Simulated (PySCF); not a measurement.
# Pu⁷²⁺, Pu⁷³⁺: ionisation energy in even-tempered 16s10p7d4f3g

Aim: the ionisation energy of plutonium from differences of total energies, at each level of theory, and how far each lands from the tabulated value where there is one.

Program: PySCF 2.14.0. Level of theory: unrestricted determinants in a Gaussian basis, no spin-orbit coupling in the energies. These are calculated values, not measurements, unless marked.

## (1) The atom as given

- Element: plutonium (Z = 94)
- Basis: an even-tempered Gaussian basis (16 s from 24 bohr⁻², ratio 2.5; 10 p from 31 bohr⁻², ratio 2.5; 7 d from 31 bohr⁻², ratio 2.5; 4 f from 110 bohr⁻², ratio 2.7; 3 g from 170 bohr⁻², ratio 2.7)
- Hamiltonian: the non-relativistic Hamiltonian (point nucleus)
- State 1: Pu⁷²⁺: [Ar] 3d4, high-spin 5D determinant
- State 2: Pu⁷³⁺: [Ar] 3d3, high-spin 4F determinant
- Methods: UHF, LDA, PBE, PBE0, r2SCAN, BP86, M06-2X, MP2
- Core shells frozen in the correlated runs: outer shells: [Ne] (for Pu⁷²⁺)

Outer shells as boxes (Hund's rule):

Pu72+ [Ar] 3d4
```
[Ar] core
3d [↑ ][↑ ][↑ ][↑ ][  ]
```

Pu73+ [Ar] 3d3
```
[Ar] core
3d [↑ ][↑ ][↑ ][  ][  ]
```

The runs were made by one driver on top of PySCF. The scripts below sum up each run's settings (the driver also hands on starting orbitals that pick excited configurations, and frozen orbitals as a list rather than a count), and the logs come from the driver's own runs. The driver starts from symmetry-adapted Hartree-Fock orbitals, holds the occupation by maximum overlap and uses a logarithmic radial grid for functionals, so a plain start would take other cycles.

The integrals over 136 functions and the set-up took 0.87 s of CPU time.

## (2) Pu⁷²⁺

UHF:

input.py

```python
from pyscf import gto, scf, dft, mp, cc
mol = gto.M(atom="Pu 0 0 0", charge=72, spin=4, symmetry="D2h",
            basis=gto.etbs([(0, 16, 24, 2.5), (1, 10, 31, 2.5), (2, 7, 31, 2.5), (3, 4, 110, 2.7), (4, 3, 170, 2.7)]))
mf = scf.UHF(mol)
mf.irrep_nelec = {'Ag': (4, 3), 'B1g': (1, 0), 'B2g': (1, 0), 'B3g': (1, 0), 'B1u': (2, 2), 'B2u': (2, 2), 'B3u': (2, 2)}
mf.kernel()
```

The program printed:

```text
damping factor = 0
level_shift factor = 0
DIIS = <class 'pyscf.scf.diis.CDIIS'>
diis_start_cycle = 1
diis_space = 10
diis_damp = 0
SCF conv_tol = 1e-09
SCF conv_tol_grad = None
number electrons alpha = 13  beta = 9
cycle= 1 E= -21316.4764772318  delta_E= -0.0101  |g|= 0.0733  |ddm|= 0.0168
cycle= 2 E= -21316.4766009534  delta_E= -0.000124  |g|= 0.0122  |ddm|= 0.00287
cycle= 3 E= -21316.4766055987  delta_E= -4.65e-06  |g|= 0.000669  |ddm|= 0.00065
cycle= 4 E= -21316.4766056123  delta_E= -1.36e-08  |g|= 1.75e-06  |ddm|= 3.72e-05
cycle= 5 E= -21316.4766056123  delta_E= 1.46e-11  |g|= 3.62e-08  |ddm|= 6.81e-08
converged SCF energy = -21316.4766056123  <S^2> = 6.0000898  2S+1 = 5.0000359
```

It used 11 s of CPU time after the integrals (shared host).

Orbital energies by shell (radii are means over both spins):

```tsv
shell	electrons	mean orbital energy (eV)	spread (eV)	rms radius (bohr)
1s α	1	-111319.8	0	0.0186
1s β	1	-111318.3	0	0.0186
2s α	1	-24010.3	0	0.0722
2s β	1	-23951.6	0	0.0722
2p α	3	-23442.1	3.525	0.0618
2p β	3	-23387.1	12.983	0.0618
3s α	1	-9576.4	0	0.170
3s β	1	-9529.7	0	0.170
3p α	3	-9332.1	5.204	0.162
3p β	3	-9267.8	14.621	0.162
3d α	4	-8942.4	15.319	0.138
```

⟨S²⟩ = 6.000, ⟨L²⟩ = 6.00.

Spin-orbit constants on these orbitals (cm⁻¹; bare nucleus, screened nucleus, mean field): 3d 722500, 645700, 643100. To first order in LS coupling the lowest level has J = 0 and lies 120 eV below the centre of the term.

A non-relativistic calculation at this Z misses sizeable relativistic shifts. Spin-orbit coupling is strong in this species (close to jj coupling), so the high-spin LS determinant is a model state, not a physical level.

LDA:

input.py, as changed from the run before:

```diff
@@ -3,3 +3,3 @@
             basis=gto.etbs([(0, 16, 24, 2.5), (1, 10, 31, 2.5), (2, 7, 31, 2.5), (3, 4, 110, 2.7), (4, 3, 170, 2.7)]))
-mf = scf.UHF(mol)
+mf = dft.UKS(mol, xc="LDA,VWN")
 mf.irrep_nelec = {'Ag': (4, 3), 'B1g': (1, 0), 'B2g': (1, 0), 'B3g': (1, 0), 'B1u': (2, 2), 'B2u': (2, 2), 'B3u': (2, 2)}
```

The program printed:

```text
damping factor = 0
level_shift factor = 0
DIIS = <class 'pyscf.scf.diis.CDIIS'>
diis_start_cycle = 1
diis_space = 10
diis_damp = 0
SCF conv_tol = 1e-09
SCF conv_tol_grad = None
number electrons alpha = 13  beta = 9
XC functionals = LDA,VWN
    P. A. M. Dirac.,  Math. Proc. Cambridge Philos. Soc. 26, 376 (1930)
    F. Bloch.,  Z. Phys. 57, 545 (1929)
    S. H. Vosko, L. Wilk, and M. Nusair.,  Can. J. Phys. 58, 1200 (1980)
cycle= 1 E= -21305.5425057173  delta_E= -0.0235  |g|= 0.0751  |ddm|= 0.0511
cycle= 2 E= -21305.5425172323  delta_E= -1.15e-05  |g|= 0.00324  |ddm|= 0.000725
cycle= 3 E= -21305.5425172598  delta_E= -2.75e-08  |g|= 9.27e-05  |ddm|= 3.88e-05
cycle= 4 E= -21305.5425172598  delta_E= -1.09e-11  |g|= 2.2e-06  |ddm|= 1.35e-06
converged SCF energy = -21305.5425172598  <S^2> = 6.0000229  2S+1 = 5.0000092
```

CPU time 1.1 s on a shared host, the integrals not counted.

PBE:

input.py

```python
from pyscf import gto, scf, dft, mp, cc
mol = gto.M(atom="Pu 0 0 0", charge=72, spin=4, symmetry="D2h",
            basis=gto.etbs([(0, 16, 24, 2.5), (1, 10, 31, 2.5), (2, 7, 31, 2.5), (3, 4, 110, 2.7), (4, 3, 170, 2.7)]))
mf = dft.UKS(mol, xc="PBE")
mf.irrep_nelec = {'Ag': (4, 3), 'B1g': (1, 0), 'B2g': (1, 0), 'B3g': (1, 0), 'B1u': (2, 2), 'B2u': (2, 2), 'B3u': (2, 2)}
mf.kernel()
```

The program printed:

```text
damping factor = 0
level_shift factor = 0
DIIS = <class 'pyscf.scf.diis.CDIIS'>
diis_start_cycle = 1
diis_space = 10
diis_damp = 0
SCF conv_tol = 1e-09
SCF conv_tol_grad = None
number electrons alpha = 13  beta = 9
XC functionals = PBE
    J. P. Perdew, K. Burke, and M. Ernzerhof.,  Phys. Rev. Lett. 77, 3865 (1996)
    J. P. Perdew, K. Burke, and M. Ernzerhof.,  Phys. Rev. Lett. 78, 1396 (1997)
    J. P. Perdew, K. Burke, and M. Ernzerhof.,  Phys. Rev. Lett. 77, 3865 (1996)
    J. P. Perdew, K. Burke, and M. Ernzerhof.,  Phys. Rev. Lett. 78, 1396 (1997)
cycle= 1 E= -21316.5387577247  delta_E= -0.0159  |g|= 0.0543  |ddm|= 0.0401
cycle= 2 E= -21316.538765239  delta_E= -7.51e-06  |g|= 0.00164  |ddm|= 0.000503
cycle= 3 E= -21316.538765249  delta_E= -1e-08  |g|= 3.8e-05  |ddm|= 2.41e-05
cycle= 4 E= -21316.538765249  delta_E= -3.64e-12  |g|= 1.88e-06  |ddm|= 4.31e-07
converged SCF energy = -21316.538765249  <S^2> = 6.0000275  2S+1 = 5.000011
```

CPU time 1.5 s on a shared host, the integrals not counted.

PBE0:

input.py

```python
from pyscf import gto, scf, dft, mp, cc
mol = gto.M(atom="Pu 0 0 0", charge=72, spin=4, symmetry="D2h",
            basis=gto.etbs([(0, 16, 24, 2.5), (1, 10, 31, 2.5), (2, 7, 31, 2.5), (3, 4, 110, 2.7), (4, 3, 170, 2.7)]))
mf = dft.UKS(mol, xc="PBE0")
mf.irrep_nelec = {'Ag': (4, 3), 'B1g': (1, 0), 'B2g': (1, 0), 'B3g': (1, 0), 'B1u': (2, 2), 'B2u': (2, 2), 'B3u': (2, 2)}
mf.kernel()
```

The program printed:

```text
damping factor = 0
level_shift factor = 0
DIIS = <class 'pyscf.scf.diis.CDIIS'>
diis_start_cycle = 1
diis_space = 10
diis_damp = 0
SCF conv_tol = 1e-09
SCF conv_tol_grad = None
number electrons alpha = 13  beta = 9
XC functionals = PBE0
    C. Adamo and V. Barone.,  J. Chem. Phys. 110, 6158 (1999)
    M. Ernzerhof and G. E. Scuseria.,  J. Chem. Phys. 110, 5029 (1999)
cycle= 1 E= -21316.8125548544  delta_E= -0.0121  |g|= 0.0504  |ddm|= 0.0316
cycle= 2 E= -21316.8125672503  delta_E= -1.24e-05  |g|= 0.00154  |ddm|= 0.000916
cycle= 3 E= -21316.8125672937  delta_E= -4.34e-08  |g|= 0.000101  |ddm|= 6.37e-05
cycle= 4 E= -21316.8125672938  delta_E= -8.37e-11  |g|= 2.58e-06  |ddm|= 2.94e-06
converged SCF energy = -21316.8125672938  <S^2> = 6.000039  2S+1 = 5.0000156
```

It used 2.7 s of CPU time after the integrals (shared host).

r2SCAN:

input.py

```python
from pyscf import gto, scf, dft, mp, cc
mol = gto.M(atom="Pu 0 0 0", charge=72, spin=4, symmetry="D2h",
            basis=gto.etbs([(0, 16, 24, 2.5), (1, 10, 31, 2.5), (2, 7, 31, 2.5), (3, 4, 110, 2.7), (4, 3, 170, 2.7)]))
mf = dft.UKS(mol, xc="R2SCAN")
mf.irrep_nelec = {'Ag': (4, 3), 'B1g': (1, 0), 'B2g': (1, 0), 'B3g': (1, 0), 'B1u': (2, 2), 'B2u': (2, 2), 'B3u': (2, 2)}
mf.kernel()
```

The program printed:

```text
damping factor = 0
level_shift factor = 0
DIIS = <class 'pyscf.scf.diis.CDIIS'>
diis_start_cycle = 1
diis_space = 10
diis_damp = 0
SCF conv_tol = 1e-09
SCF conv_tol_grad = None
number electrons alpha = 13  beta = 9
XC functionals = R2SCAN
    J. W. Furness, A. D. Kaplan, J. Ning, J. P. Perdew, and J. Sun.,  J. Phys. Chem. Lett. 11, 8208-8215 (2020)
    J. W. Furness, A. D. Kaplan, J. Ning, J. P. Perdew, and J. Sun.,  J. Phys. Chem. Lett. 11, 9248-9248 (2020)
    J. W. Furness, A. D. Kaplan, J. Ning, J. P. Perdew, and J. Sun.,  J. Phys. Chem. Lett. 11, 8208-8215 (2020)
    J. W. Furness, A. D. Kaplan, J. Ning, J. P. Perdew, and J. Sun.,  J. Phys. Chem. Lett. 11, 9248-9248 (2020)
cycle= 1 E= -21317.4451194277  delta_E= -0.0124  |g|= 0.0511  |ddm|= 0.0303
cycle= 2 E= -21317.445124982  delta_E= -5.55e-06  |g|= 0.000914  |ddm|= 0.000336
cycle= 3 E= -21317.4451249868  delta_E= -4.8e-09  |g|= 4.21e-05  |ddm|= 1.94e-05
cycle= 4 E= -21317.4451249868  delta_E= -3.64e-12  |g|= 2.6e-07  |ddm|= 3.79e-07
converged SCF energy = -21317.4451249868  <S^2> = 6.0000543  2S+1 = 5.0000217
```

It used 3.4 s of CPU time after the integrals (shared host).

BP86:

input.py

```python
from pyscf import gto, scf, dft, mp, cc
mol = gto.M(atom="Pu 0 0 0", charge=72, spin=4, symmetry="D2h",
            basis=gto.etbs([(0, 16, 24, 2.5), (1, 10, 31, 2.5), (2, 7, 31, 2.5), (3, 4, 110, 2.7), (4, 3, 170, 2.7)]))
mf = dft.UKS(mol, xc="B88,P86")
mf.irrep_nelec = {'Ag': (4, 3), 'B1g': (1, 0), 'B2g': (1, 0), 'B3g': (1, 0), 'B1u': (2, 2), 'B2u': (2, 2), 'B3u': (2, 2)}
mf.kernel()
```

The program printed:

```text
damping factor = 0
level_shift factor = 0
DIIS = <class 'pyscf.scf.diis.CDIIS'>
diis_start_cycle = 1
diis_space = 10
diis_damp = 0
SCF conv_tol = 1e-09
SCF conv_tol_grad = None
number electrons alpha = 13  beta = 9
XC functionals = B88,P86
    A. D. Becke.,  Phys. Rev. A 38, 3098 (1988)
    J. P. Perdew.,  Phys. Rev. B 33, 8822 (1986)
cycle= 1 E= -21318.4904784121  delta_E= -0.0159  |g|= 0.055  |ddm|= 0.0374
cycle= 2 E= -21318.4904864723  delta_E= -8.06e-06  |g|= 0.00211  |ddm|= 0.000569
cycle= 3 E= -21318.4904864873  delta_E= -1.5e-08  |g|= 8.21e-05  |ddm|= 3.11e-05
cycle= 4 E= -21318.4904864873  delta_E= -1.82e-11  |g|= 2.14e-06  |ddm|= 1.05e-06
converged SCF energy = -21318.4904864873  <S^2> = 6.0000271  2S+1 = 5.0000108
```

It used 1.5 s of CPU time after the integrals (shared host).

M06-2X:

input.py

```python
from pyscf import gto, scf, dft, mp, cc
mol = gto.M(atom="Pu 0 0 0", charge=72, spin=4, symmetry="D2h",
            basis=gto.etbs([(0, 16, 24, 2.5), (1, 10, 31, 2.5), (2, 7, 31, 2.5), (3, 4, 110, 2.7), (4, 3, 170, 2.7)]))
mf = dft.UKS(mol, xc="M062X")
mf.irrep_nelec = {'Ag': (4, 3), 'B1g': (1, 0), 'B2g': (1, 0), 'B3g': (1, 0), 'B1u': (2, 2), 'B2u': (2, 2), 'B3u': (2, 2)}
mf.kernel()
```

The program printed:

```text
damping factor = 0
level_shift factor = 0
DIIS = <class 'pyscf.scf.diis.CDIIS'>
diis_start_cycle = 1
diis_space = 10
diis_damp = 0
SCF conv_tol = 1e-09
SCF conv_tol_grad = None
number electrons alpha = 13  beta = 9
XC functionals = M062X
    Y. Zhao and D. G. Truhlar.,  Theor. Chem. Acc. 120, 215 (2008)
    Y. Zhao and D. G. Truhlar.,  Theor. Chem. Acc. 120, 215 (2008)
cycle= 1 E= -21318.1256695411  delta_E= -0.0235  |g|= 0.107  |ddm|= 0.0357
cycle= 2 E= -21318.1257113923  delta_E= -4.19e-05  |g|= 0.00506  |ddm|= 0.00194
cycle= 3 E= -21318.1257119203  delta_E= -5.28e-07  |g|= 0.000522  |ddm|= 0.00021
cycle= 4 E= -21318.125711926  delta_E= -5.72e-09  |g|= 2.9e-05  |ddm|= 2.32e-05
cycle= 5 E= -21318.125711926  delta_E= 3.27e-11  |g|= 1.57e-07  |ddm|= 1.12e-06
converged SCF energy = -21318.125711926  <S^2> = 6.0000366  2S+1 = 5.0000146
```

It used 5.3 s of CPU time after the integrals (shared host).

MP2 (outer shells):

input.py

```python
from pyscf import gto, scf, dft, mp, cc
mol = gto.M(atom="Pu 0 0 0", charge=72, spin=4, symmetry="D2h",
            basis=gto.etbs([(0, 16, 24, 2.5), (1, 10, 31, 2.5), (2, 7, 31, 2.5), (3, 4, 110, 2.7), (4, 3, 170, 2.7)]))
mf = scf.UHF(mol)
mf.irrep_nelec = {'Ag': (4, 3), 'B1g': (1, 0), 'B2g': (1, 0), 'B3g': (1, 0), 'B1u': (2, 2), 'B2u': (2, 2), 'B3u': (2, 2)}
mf.kernel()
mp.UMP2(mf, frozen=5).kernel()
```

This step left no log, only its results.

CPU time 1.4 s on a shared host, the integrals not counted.

With 12 electrons correlated, the MP2 correlation energy is -0.52946 hartree (-0.19025 same spin, -0.33921 opposite spin); the SCS form gives -0.47047. Largest pairs of shells: 3p-3p -0.2162, 3p-3d -0.1856, 3s-3p -0.0448, 3d-3d -0.0430, 3s-3d -0.0311.

Radial density 4πr²ρ of Pu⁷²⁺ at UHF:

```tsv
r (bohr)	density	spin density
0.000271	0.524	0.000
0.000456	1.43	0.000
0.000767	3.82	0.000
0.00129	9.81	0.000
0.00217	23.5	0.000
0.00365	50.4	-0.001
0.00614	89.9	-0.001
0.0103	120	0.005
0.0174	114	0.102
0.0292	126	1.179
0.0491	159	8.394
0.0826	97.1	28.357
0.139	99.6	28.526
0.234	20.4	3.793
0.393	0.192	0.031
```

(Part 1 of 2 ends here.)
